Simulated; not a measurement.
# ZrS2: energy landscapes, part 2 of 2

The task, for ZrS2: get the zone-centre phonons and trace the energy along mode 4.

DFT PBE+D3(BJ), scalar-relativistic, plane waves, PAW.

## 11. At x = 0.263 Å

input.yaml

```yaml
crystal:
  lattice:
    - [3.6299990406, 0.0, 0.0]
    - [-1.8149995203, 3.1436713848, 0.0]
    - [0.0, 0.0, 5.85]
  atoms:
    - { symbol: Zr, position: [-0.0293461635, -0.0586923271, 0.0] }
    - { symbol: S, position: [0.3750838804, 0.7501677607, 0.2492] }
    - { symbol: S, position: [0.7084172137, 0.4168344274, 0.7508] }
basis:
  ecutwfc: 420
kpoints:
  mp_grid: { grid: [12, 12, 6] }
hamiltonian:
  xc: pbe
  dispersion: d3bj
scf:
  occupations: { method: gaussian, width: 0.05 }
output:
  forces: true
  stress: true
  eigenvalues: true
```

On the command line:

```bash
dft run input.yaml --threads 2 --pin off --max-ram 5120MiB --backend cpu --events-out ev --progress --plain --runs-dir out
```

The program printed, cut to the lines that bear on the results:

```text
[...]
SCF converged after 7 iterations
Free energy (F): -5993.038344 eV
[...]
E sigma→0 (E₀):  -5993.038344 eV
Fermi energy:    7.977125 eV
[...]
--- Forces (eV/Å), atoms counted from 1 ---
  atom   1  Zr     0.00000000     3.72070087     1.31193418
  atom   2  S      0.00000000    -0.71557709     0.83012596
  atom   3  S      0.00000000    -3.00512486    -2.14196781
[...]
--- Stress (GPa, compression-positive) ---
        3.767504       0.000000       0.000000
        0.000000       8.707848       8.145128
        0.000000       8.145128       9.728436
  P = ⅓ Tr σ = 7.4013 GPa (74.013 kbar)
--- Band table (eV; the first three rows and the last of 242) ---
  k-point 0: bands = ["-41.2185", "-19.4425", "-19.2405", "-19.1960", "-5.4486", "-3.9819", "2.7753", "4.7619", "4.8339", "6.1982", "6.2820", "7.1116", "9.6201", "10.1088", "10.3332", "11.6770"]
[...]
```

Wall time 5.1 s (2 threads of Intel Xeon 6975P-C (Granite Rapids), shared host); peak memory 0.6 GiB.

## 12. x = 0.188 Å

input.yaml

```yaml
crystal:
  lattice:
    - [3.6299990406, 0.0, 0.0]
    - [-1.8149995203, 3.1436713848, 0.0]
    - [0.0, 0.0, 5.85]
  atoms:
    - { symbol: Zr, position: [-0.0209615454, -0.0419230908, 0.0] }
    - { symbol: S, position: [0.3631551526, 0.7263103053, 0.2492] }
    - { symbol: S, position: [0.696488486, 0.3929769719, 0.7508] }
basis:
  ecutwfc: 420
kpoints:
  mp_grid: { grid: [12, 12, 6] }
hamiltonian:
  xc: pbe
  dispersion: d3bj
scf:
  occupations: { method: gaussian, width: 0.05 }
output:
  forces: true
  stress: true
  eigenvalues: true
```

On the command line:

```bash
dft run input.yaml --threads 2 --pin off --max-ram 5120MiB --backend cpu --events-out ev --progress --plain --runs-dir out
```

The program printed, cut to the lines that bear on the results:

```text
[...]
SCF converged after 7 iterations
Free energy (F): -5993.402473 eV
[...]
E sigma→0 (E₀):  -5993.402473 eV
Fermi energy:    7.919632 eV
[...]
--- Forces (eV/Å), atoms counted from 1 ---
  atom   1  Zr     0.00000000     2.06326047     0.49305830
  atom   2  S      0.00000000    -0.47427281     0.54005608
  atom   3  S      0.00000000    -1.58899520    -1.03308087
[...]
--- Stress (GPa, compression-positive) ---
        2.154155       0.000000       0.000000
        0.000000       4.642703       3.996534
        0.000000       3.996534       4.726314
  P = ⅓ Tr σ = 3.8411 GPa (38.411 kbar)
--- Band table (eV; the first three rows and the last of 242) ---
  k-point 0: bands = ["-41.3694", "-19.5131", "-19.3460", "-19.3236", "-5.4612", "-3.9699", "2.7812", "4.6485", "4.7047", "6.6048", "6.6139", "7.2199", "9.5267", "9.6672", "9.9802", "11.7686"]
[...]
```

Run time: 5.9 s. Hardware: 2 threads of Intel Xeon 6975P-C (Granite Rapids), shared host; peak memory 0.59 GiB.

## 13. At x = 0.113 Å

input.yaml

```yaml
crystal:
  lattice:
    - [3.6299990406, 0.0, 0.0]
    - [-1.8149995203, 3.1436713848, 0.0]
    - [0.0, 0.0, 5.85]
  atoms:
    - { symbol: Zr, position: [-0.0125769272, -0.0251538545, 0.0] }
    - { symbol: S, position: [0.3512264249, 0.7024528498, 0.2492] }
    - { symbol: S, position: [0.6845597583, 0.3691195165, 0.7508] }
basis:
  ecutwfc: 420
kpoints:
  mp_grid: { grid: [12, 12, 6] }
hamiltonian:
  xc: pbe
  dispersion: d3bj
scf:
  occupations: { method: gaussian, width: 0.05 }
output:
  forces: true
  stress: true
  eigenvalues: true
```

On the command line:

```bash
dft run input.yaml --threads 2 --pin off --max-ram 5120MiB --backend cpu --events-out ev --progress --plain --runs-dir out
```

The program printed, cut to the lines that bear on the results:

```text
Warning: RAYON_NUM_THREADS=2 ignored (pool sized by the plan → 2); use --threads N
[...]
[... 4 set-up lines as earlier in the session ...]
[...]
Crystal: 3 atoms, lattice volume = 66.757 Å³
Basis set: ecut = 420 eV, 1303 PW (Γ), exchange–correlation on 50×50×80 points (8 copies of the dense FFT grid, shifted against one another)
Bands: 16, of which v1, the nominal top of the filled ones, is band 12 counted from 1 (11 counted from 0)
[... 2 set-up lines as earlier in the session ...]
k-points: 242 of 864 (time reversal used)
[...]
SCF iter   1: F=—  HF=-5993.587672 eV  |F-HF|=—  |Δ(HF+E_count)|=         —  Δρ=1.47e-3  dr2=1.17e-3  ethr=1.77e-3  ⟨swp⟩=5.5  Hψ=21609  notcnv=0
[...]
SCF iter   6: F=-5993.587194 eV  HF=-5993.587194 eV  |F-HF|=2.56e-8  |Δ(HF+E_count)|=   6.32e-8  Δρ=5.98e-6  dr2=5.88e-8  ethr=4.17e-10  ⟨swp⟩=4.2  Hψ=12961  notcnv=0
[...]
SCF converged after 6 iterations
Free energy (F): -5993.587194 eV
[...]
E sigma→0 (E₀):  -5993.587194 eV
Fermi energy:    7.831639 eV
[...]
--- Forces (eV/Å), atoms counted from 1 ---
  atom   1  Zr     0.00000000     0.91574147     0.11123098
  atom   2  S      0.00000000    -0.26541138     0.29411795
  atom   3  S      0.00000000    -0.65030279    -0.40525972
[...]
--- Stress (GPa, compression-positive) ---
        1.082856       0.000000       0.000000
        0.000000       1.953975       1.393157
        0.000000       1.393157       1.576211
  P = ⅓ Tr σ = 1.5377 GPa (15.377 kbar)
--- Band table (eV; the first three rows and the last of 242) ---
  k-point 0: bands = ["-41.4967", "-19.5978", "-19.4351", "-19.4285", "-5.4676", "-3.9476", "2.7835", "4.5768", "4.6016", "6.9606", "6.9727", "7.3067", "9.2492", "9.2705", "9.7176", "11.9792"]
[...]
```

Run time: 4.7 s. Hardware: 2 threads of Intel Xeon 6975P-C (Granite Rapids), shared host; peak memory 0.6 GiB.

## 14. Variant: occupations.method methfessel_paxton, chi_scale 0.3

Edit input.yaml of step 13 so:

```diff
@@ -17,6 +17,7 @@
 scf:
-  occupations: { method: gaussian, width: 0.05 }
+  occupations: { method: methfessel_paxton, width: 0.05 }
+  initial_density: { chi_scale: 0.3 }
 output:
   forces: true
+  eigenvalues: true
   stress: true
-  eigenvalues: true
```

On the command line:

```bash
dft run input.yaml --threads 2 --pin off --max-ram 5120MiB --backend cpu --events-out ev --progress --plain --runs-dir out
```

The program printed, cut to the lines that bear on the results:

```text
Warning: RAYON_NUM_THREADS=2 ignored (pool sized by the plan → 2); use --threads N
[...]
[... 4 set-up lines as earlier in the session ...]
[...]
Crystal: 3 atoms, lattice volume = 66.757 Å³
Basis set: ecut = 420 eV, 1303 PW (Γ), exchange–correlation on 50×50×80 points (8 copies of the dense FFT grid, shifted against one another)
Bands: 16, of which v1, the nominal top of the filled ones, is band 12 counted from 1 (11 counted from 0)
[... 2 set-up lines as earlier in the session ...]
k-points: 242 of 864 (time reversal used)
[...]
SCF iter   1: F=—  HF=-6010.604161 eV  |F-HF|=—  |Δ(HF+E_count)|=         —  Δρ=2.67e-1  dr2=1.53e2  ethr=3.10e-3  ⟨swp⟩=6.0  Hψ=22898  notcnv=0
[...]
Free energy (F): -5993.587194 eV
[...]
E sigma→0 (E₀):  -5993.587194 eV
Fermi energy:    7.831698 eV
Step filling:    the computed levels leave a gap of 1.0260 eV = 20.5 smearing widths at the electron count; against every level under it full and every level over it empty, smearing changes F+E_penalty+E_count by +1.24e-47 meV and its σ→0 estimate by -6.42e-46 meV
[...]
--- Forces (eV/Å), atoms counted from 1 ---
  atom   1  Zr     0.00000000     0.91583284     0.11117756
  atom   2  S      0.00000000    -0.26548304     0.29412599
  atom   3  S      0.00000000    -0.65041148    -0.40534867
[...]
--- Stress (GPa, compression-positive) ---
        1.083385       0.000000       0.000000
        0.000000       1.954548       1.393203
        0.000000       1.393203       1.575949
  P = ⅓ Tr σ = 1.5380 GPa (15.380 kbar)
--- Band table (eV; the first three rows and the last of 242) ---
  k-point 0: bands = ["-41.4962", "-19.5974", "-19.4347", "-19.4281", "-5.4676", "-3.9476", "2.7835", "4.5769", "4.6017", "6.9606", "6.9727", "7.3067", "9.2494", "9.2707", "9.7178", "11.9793"]
[...]
```

Wall time 7.8 s (2 threads of Intel Xeon 6975P-C (Granite Rapids), shared host); peak memory 0.58 GiB.

```csv
run,ending,energy change,pressure (GPa),gap (eV),force (eV/Å),cycles,time
step 13,converged,0,1.5,1.03,0.92,6,4.7 s
variant,converged,0.0 meV/atom (σ→0),1.5,1.03,0.92,10,7.8 s
```

The changed input (smearing and start) leaves the energy the same to the digits printed. Cost: 10 SCF cycles against 6, 7.8 s against 4.7 s.

## 15. At x = 0.037 Å

input.yaml

```yaml
crystal:
  lattice:
    - [3.6299990406, 0.0, 0.0]
    - [-1.8149995203, 3.1436713848, 0.0]
    - [0.0, 0.0, 5.85]
  atoms:
    - { symbol: Zr, position: [-0.0041923091, -0.0083846182, 0.0] }
    - { symbol: S, position: [0.3392976972, 0.6785953944, 0.2492] }
    - { symbol: S, position: [0.6726310305, 0.3452620611, 0.7508] }
basis:
  ecutwfc: 420
kpoints:
  mp_grid: { grid: [12, 12, 6] }
hamiltonian:
  xc: pbe
  dispersion: d3bj
scf:
  occupations: { method: gaussian, width: 0.05 }
output:
  forces: true
  stress: true
  eigenvalues: true
```

On the command line:

```bash
dft run input.yaml --threads 2 --pin off --max-ram 5120MiB --backend cpu --events-out ev --progress --plain --runs-dir out
```

The program printed, cut to the lines that bear on the results:

```text
[...]
SCF converged after 6 iterations
Free energy (F): -5993.656660 eV
[...]
E sigma→0 (E₀):  -5993.656660 eV
Fermi energy:    7.784168 eV
[...]
--- Forces (eV/Å), atoms counted from 1 ---
  atom   1  Zr     0.00000000     0.23627266     0.00426008
  atom   2  S      0.00000000    -0.09731448     0.13405047
  atom   3  S      0.00000000    -0.13896064    -0.13831550
[...]
--- Stress (GPa, compression-positive) ---
        0.553988       0.000000       0.000000
        0.000000       0.648406       0.151924
        0.000000       0.151924       0.034347
  P = ⅓ Tr σ = 0.4122 GPa (4.122 kbar)
--- Band table (eV; the first three rows and the last of 242) ---
  k-point 0: bands = ["-41.5731", "-19.6557", "-19.4910", "-19.4904", "-5.4695", "-3.9310", "2.7841", "4.5423", "4.5453", "7.2229", "7.2254", "7.3571", "8.9634", "8.9705", "9.6361", "12.1949"]
[...]
```

It took 5.1 s on 2 threads of Intel Xeon 6975P-C (Granite Rapids), shared host; peak memory 0.6 GiB.

## 16. The scan collected

All points in order; energies are free energies above the reference cell:

```csv
x (Å),ΔE (meV/cell),force along the mode (eV/Å),pressure (GPa),gap on the mesh (eV)
-0.300,894.8,8.046,9.7,1.79
-0.150,150.9,2.426,2.5,1.18
0.000,0.0,0.000,0.3,0.80
0.037,7.4,-0.402,0.4,0.83
0.075,31.4,-0.899,0.8,0.91
0.113,76.9,-1.559,1.5,1.03
0.188,261.6,-3.514,3.8,1.36
0.225,417.2,-4.820,5.5,1.52
0.263,625.7,-6.336,7.4,1.68
```

Not run, since symmetry makes them alike: 0.300 repeats -0.300, -0.225 repeats 0.225, 0.150 repeats -0.150, -0.075 repeats 0.075. Energy, pressure and gap are the same there.

## 17. What came out

This closing draws on all 2 parts.

| quantity | value |
| --- | --- |
| modes | 9 from 0 to 326 cm⁻¹ |
| harmonic wavenumber of the mode (frozen normal mode) | 161 cm⁻¹ |
| the same from the force at an amplitude of 0.037 Å (frozen normal mode) | 163 cm⁻¹ |
| step 8, run with pseudopotentials.kind paw, pseudopotentials.source jth, ecutwfc left out (against step 7) | converged |
| step 10, run with ecutrho_ratio 9, occupations.method tetrahedron, scf.algorithm density_mixing, width left out (against step 9) | 0.0 meV/atom |
| step 14, run with occupations.method methfessel_paxton, chi_scale 0.3 (against step 13) | 0.0 meV/atom |

Normal modes: the cell is stable against its own zone-centre modes, which says nothing of other wave vectors. Frozen normal mode: the force at the smallest amplitude gives 163 cm⁻¹ against 161 cm⁻¹ from the phonon run, so the curve is close to a parabola there. The undisturbed cell stays the lowest of the sampled points. The gap on the mesh stays between 0.80 and 1.79 eV.
